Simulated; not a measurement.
**AlGaHO+ (triplet): correlated methods under varied settings**

Aim: run AlGaHO+ (triplet) at one geometry under a spread of methods and options, and see what each costs and gives.

Method: the settings change from run to run; program: unnamed code, Gaussian basis.

23 further runs of the same task are left out: 3 for a known fault of the program, 8 that didn't finish, 12 set aside as unsound or not needed.

### 1 What is computed

The geometry is a PBE0/def2-TZVP stationary point (not a proven minimum) of the parent state, kept for this charge and spin. No spin-orbit coupling is included. The filled d shell of Ga may be among the frozen orbitals whatever the setting's name suggests; the logs give the count.

4 atoms, charge 1, spin multiplicity 3.

Atoms are counted from 1 here; the program's logs count them from 0.

Bond lengths: Al1–Ga2 2.683 Å, Ga2–O3 1.754 Å, O3–H4 0.952 Å. Angles: Al1–Ga2–O3 180.0°, Ga2–O3–H4 180.0°.

Geometry (Å):

```xyz
4

Al    0.00000    0.00000   -3.12710
Ga    0.00000    0.00000   -0.44410
O     0.00000    0.00000    1.30980
H     0.00000    0.00000    2.26140
```

### 2 NEVPT2(4,5)/STO-3G

Contents of in.yaml:

```yaml
crystal:
  periodic: [false, false, false]
  atoms:
    - {symbol: Al, position_ang: [0.000000, 0.000000, -3.127100]}
    - {symbol: Ga, position_ang: [0.000000, 0.000000, -0.444100]}
    - {symbol: O, position_ang: [0.000000, 0.000000, 1.309800]}
    - {symbol: H, position_ang: [0.000000, 0.000000, 2.261400]}
basis:
  gaussian: {orbitals: STO-3G}
total_charge: 1
magnetization: {spin_polarized: false, initial_magnetization: 2}
correlation: {method: sc_nevpt2, electrons: valence, active_space: {window: {electrons: 4, orbitals: 5}, states: [{multiplicity: 3, weights: [0.5, 1, 1]}], root: 0}}
accuracy: high
```

Launch:

```bash
dft run in.yaml --threads 1 --pin off --events-out ev --progress --plain --max-ram 2393MiB
```

Log:

```text
Functional definition: HF
  name "HF"
  cite "Fock, Z. Phys. 61, 126 (1930) doi:10.1007/BF01340294"
  parent pbe
  exchange = exact_x
  correlation = 0
495 factors; integrals over basis functions are off by at most 6.2e-9 eV
mean field evaluation 1: about -60239.7709 eV, gradient 3.9e1 eV
mean field evaluation 2: about -60239.8432 eV, gradient 3.9e1 eV
mean field evaluation 4: about -60249.1306 eV, gradient 1.8e1 eV
mean field evaluation 8: about -60252.1057 eV, gradient 6.4e0 eV
mean field evaluation 16: about -60253.1360 eV, gradient 1.5e-1 eV
mean field evaluation 32: about -60253.1367 eV, gradient 1.9e-8 eV
mean field evaluation 64: about -60253.1308 eV, gradient 5.7e-2 eV
mean field evaluation 96: about -60245.7227 eV, gradient 1.4e1 eV
mean field evaluation 128: about -60253.1122 eV, gradient 8.1e-4 eV
mean field evaluation 160: about -60253.0715 eV, gradient 9.7e-2 eV
mean field -60253.13669471 eV, -2214.2619324875 hartree, gradient 4.6e-8 eV, S^2 2.000000; 13 other end points of the search recorded, 0 dependent functions left out
reference -60253.13669471 eV, -2214.2619324875 hartree; 27, 25 occupied and 6, 8 virtual orbitals, 495 factors
state -60253.23928126 eV, -2214.2657024737 hartree
state -60253.23928126 eV, -2214.2657024737 hartree
state -60249.62055717 eV, -2214.1327168165 hartree
state -60253.23928126 eV, -2214.2657024737 hartree; corrected -60255.69237457 eV, -2214.3558519903 hartree
state -60253.23928126 eV, -2214.2657024737 hartree; corrected -60255.69237457 eV, -2214.3558519903 hartree
state -60249.62055717 eV, -2214.1327168165 hartree; corrected -60252.65384319 eV, -2214.2441880216 hartree
an earlier search ended where averaged states of different weights were degenerate, so these states were given the mean of their weights and the orbitals were optimised with it
Total energy: -60255.69237457 eV, -2214.3558519903 hartree
```

Wall time 3.3 s (1 thread of Arm Neoverse V2, shared host).

From the report: 24 determinants; active occupations (of the averaged states) 1.92, 1.00, 0.37, 0.35, 0.35.

### 3 HF/cc-pVDZ

Contents of in.yaml:

```yaml
crystal:
  periodic: [false, false, false]
  atoms:
    - {symbol: Al, position_ang: [0.000000, 0.000000, -3.127100]}
    - {symbol: Ga, position_ang: [0.000000, 0.000000, -0.444100]}
    - {symbol: O, position_ang: [0.000000, 0.000000, 1.309800]}
    - {symbol: H, position_ang: [0.000000, 0.000000, 2.261400]}
basis:
  gaussian: {orbitals: cc-pVDZ}
total_charge: 1
magnetization: {spin_polarized: false, initial_magnetization: 2}
hamiltonian: {xc: hf}
accuracy: high
output: {forces: true, orbitals: {seedname: orbitals}}
```

The command is unchanged.

Log (excerpt; [...] marks lines left out):

```text
Functional definition: HF
  name "HF"
  cite "Fock, Z. Phys. 61, 126 (1930) doi:10.1007/BF01340294"
  parent pbe
[...]
1249 factors; integrals over basis functions are off by at most 4.4e-9 eV
[...]
mean field -60961.93087931 eV, -2240.3096383337 hartree, gradient 4.7e-8 eV, S^2 2.000000; 0 other end points of the search recorded, 0 dependent functions left out
[...]
reference -60961.93087931 eV, -2240.3096383337 hartree; 27, 25 occupied and 37, 39 virtual orbitals, 1249 factors
Total energy: -60961.93087931 eV, -2240.3096383337 hartree
Atom 0 at     0.000000     0.000000    -3.127100 Å, force     0.000000     0.000000     0.873033 eV/Å
Atom 1 at     0.000000     0.000000    -0.444100 Å, force    -0.000000     0.000000     1.342790 eV/Å
Atom 2 at     0.000000     0.000000     1.309800 Å, force     0.000000    -0.000000    -1.700898 eV/Å
Atom 3 at     0.000000     0.000000     2.261400 Å, force    -0.000000     0.000000    -0.514924 eV/Å
Dipole moment:     0.000000    -0.000000    -0.900574 e Å
```

Wall time 4.5 s (1 thread of Arm Neoverse V2, shared host).

### 4 CISDT/STO-3G

Changes to in.yaml since step 3:

```diff
@@ -8,7 +8,5 @@
 basis:
-  gaussian: {orbitals: cc-pVDZ}
+  gaussian: {orbitals: STO-3G}
 total_charge: 1
 magnetization: {spin_polarized: false, initial_magnetization: 2}
-hamiltonian: {xc: hf}
-accuracy: high
-output: {forces: true, orbitals: {seedname: orbitals}}
+correlation: {active_space: {ras: {orbitals: [5, 2, 6], electrons: 12, max_holes: 3, max_particles: 3}, fixed_orbitals: true}}
```

Launched as before.

Log (excerpt; [...] marks lines left out):

```text
Functional definition: HF
  name "HF"
  cite "Fock, Z. Phys. 61, 126 (1930) doi:10.1007/BF01340294"
  parent pbe
[...]
351 factors; integrals over basis functions are off by at most 1.8e-4 eV
[...]
mean field -60253.13652707 eV, -2214.2619263270 hartree, gradient 1.4e-6 eV, S^2 2.000000; 14 other end points of the search recorded, 0 dependent functions left out
reference -60253.13652707 eV, -2214.2619263270 hartree; 27, 25 occupied and 6, 8 virtual orbitals, 351 factors
state -60256.25619392 eV, -2214.3765719692 hartree
Total energy: -60256.25619392 eV, -2214.3765719692 hartree
```

It took 3.2 s on 1 thread of Arm Neoverse V2, shared host.

From the report: 21,250 determinants.

### 5 HF/def2-SVP

Contents of in.yaml:

```yaml
crystal:
  periodic: [false, false, false]
  atoms:
    - {symbol: Al, position_ang: [0.000000, 0.000000, -3.127100]}
    - {symbol: Ga, position_ang: [0.000000, 0.000000, -0.444100]}
    - {symbol: O, position_ang: [0.000000, 0.000000, 1.309800]}
    - {symbol: H, position_ang: [0.000000, 0.000000, 2.261400]}
basis:
  gaussian: {orbitals: def2-SVP, fitting: {mean_field: def2-universal-jkfit}}
total_charge: 1
magnetization: {spin_polarized: true, initial_magnetization: 2}
hamiltonian: {xc: hf}
scf: {lower_state_search: light}
output: {forces: true, orbitals: {seedname: orbitals}}
```

The command is unchanged.

Log (excerpt; [...] marks lines left out):

```text
Functional definition: HF
  name "HF"
  cite "Fock, Z. Phys. 61, 126 (1930) doi:10.1007/BF01340294"
  parent pbe
[...]
489 factors; integrals over basis functions are off by at most 1.7e-1 eV
[...]
mean field -60952.17439843 eV, -2239.9510942745 hartree, gradient 2.5e-5 eV, S^2 2.012337; 2 other end points of the search recorded, 0 dependent functions left out
[...]
reference -60952.17439843 eV, -2239.9510942745 hartree; 27, 25 occupied and 42, 44 virtual orbitals, 489 factors
Total energy: -60952.17439843 eV, -2239.9510942745 hartree
Atom 0 at     0.000000     0.000000    -3.127100 Å, force     0.000000     0.000000     0.849163 eV/Å
Atom 1 at     0.000000     0.000000    -0.444100 Å, force    -0.000000     0.000000     1.708181 eV/Å
Atom 2 at     0.000000     0.000000     1.309800 Å, force     0.000000    -0.000000    -1.988255 eV/Å
Atom 3 at     0.000000     0.000000     2.261400 Å, force    -0.000000    -0.000000    -0.569089 eV/Å
Dipole moment:    -0.000000     0.000000    -0.851710 e Å
```

Run time: 3.9 s. Hardware: 1 thread of Arm Neoverse V2, shared host.

From the report: ⟨S²⟩ of the determinant 2.012 (pure triplet: 2.00).

### 6 BCCD(T) on UHF/6-31G

Contents of in.yaml:

```yaml
crystal:
  periodic: [false, false, false]
  atoms:
    - {symbol: Al, position_ang: [0.000000, 0.000000, -3.127100]}
    - {symbol: Ga, position_ang: [0.000000, 0.000000, -0.444100]}
    - {symbol: O, position_ang: [0.000000, 0.000000, 1.309800]}
    - {symbol: H, position_ang: [0.000000, 0.000000, 2.261400]}
basis:
  gaussian: {orbitals: 6-31G}
total_charge: 1
magnetization: {spin_polarized: true, initial_magnetization: 2}
correlation: {method: bccd_t, electrons: valence}
scf: {lower_state_search: full}
```

Same command.

Log (excerpt; [...] marks lines left out):

```text
Functional definition: HF
  name "HF"
  cite "Fock, Z. Phys. 61, 126 (1930) doi:10.1007/BF01340294"
  parent pbe
[...]
500 factors; integrals over basis functions are off by at most 3.0e-4 eV
[...]
mean field -60953.05799923 eV, -2239.9835660052 hartree, gradient 2.0e-6 eV, S^2 2.007289; 8 other end points of the search recorded, 0 dependent functions left out
determinant -60953.05799923 eV, -2239.9835660052 hartree, with singles and doubles -60962.00976256 eV, -2240.3125372399 hartree
determinant -60951.06284334 eV, -2239.9102453783 hartree, with singles and doubles -60960.10184521 eV, -2240.2424225705 hartree
determinant -60950.67736536 eV, -2239.8960793242 hartree, with singles and doubles -60959.39292101 eV, -2240.2163700864 hartree
determinant -60950.54915417 eV, -2239.8913676498 hartree, with singles and doubles -60959.27305342 eV, -2240.2119650337 hartree
determinant -60949.67082981 eV, -2239.8590898249 hartree, with singles and doubles -60959.16950503 eV, -2240.2081597008 hartree
15 core orbitals not correlated: weight in the atoms' cores, before any rotation towards them, 1.000 or more for the frozen orbitals, at most 0.000 for the correlated occupied ones
reference -60953.05799923 eV, -2239.9835660052 hartree; 12, 10 occupied and 26, 28 virtual orbitals, 500 factors
second order -9.05355587 eV of doubles, -0.00000000 eV of singles
cycle   1  -8.91257094 eV  change    3.9e-2 eV  update   2.1e-2
[...]
cycle  10  -8.91778373 eV  change   -1.2e-5 eV  update   1.6e-5
perturbative correction -0.23657670 eV, -0.0086940333 hartree
Total energy: -60962.21235966 eV, -2240.3199825460 hartree
```

Run time: 17 s. Hardware: 1 thread of Arm Neoverse V2, shared host.

From the report: ⟨S²⟩ of the determinant 2.007 (pure triplet: 2.00); correlation -9.1544 eV; largest double amplitude 0.10.

### 7 The runs in one table

Where basis and cores are those of an earlier UCCSDT(Q)/cc-pVDZ run (-60969.6687 eV), and the state is the same kind, the miss against it is given.

```csv
level,correlated,functions,energy (eV),from UCCSDT(Q) (meV),time
"NEVPT2(4,5)/STO-3G (lowest root of an average)",valence,33,-60255.6924,,3.3 s
HF/cc-pVDZ,,64,-60961.9309,7737.8,4.5 s
CISDT/STO-3G,outside noble gas,33,-60256.2562,,3.2 s
HF/def2-SVP,,69,-60952.1744,,3.9 s
BCCD(T) on UHF/6-31G,valence,53,-60962.2124,,17 s
```

### 8 Outcome

| quantity | value |
| --- | --- |
| runs | 5 |
| quickest | CISDT/STO-3G, 3.2 s |
| slowest | BCCD(T) on UHF/6-31G, 17 s |

What this shows: Total energies in different bases, with other cores or another treatment of relativity can't be set against each other. BCCD(T) on UHF/6-31G took 5 times as long as CISDT/STO-3G; the jobs differ in more than the method. Hartree-Fock, CASSCF and CASCI lack dynamic correlation by design.
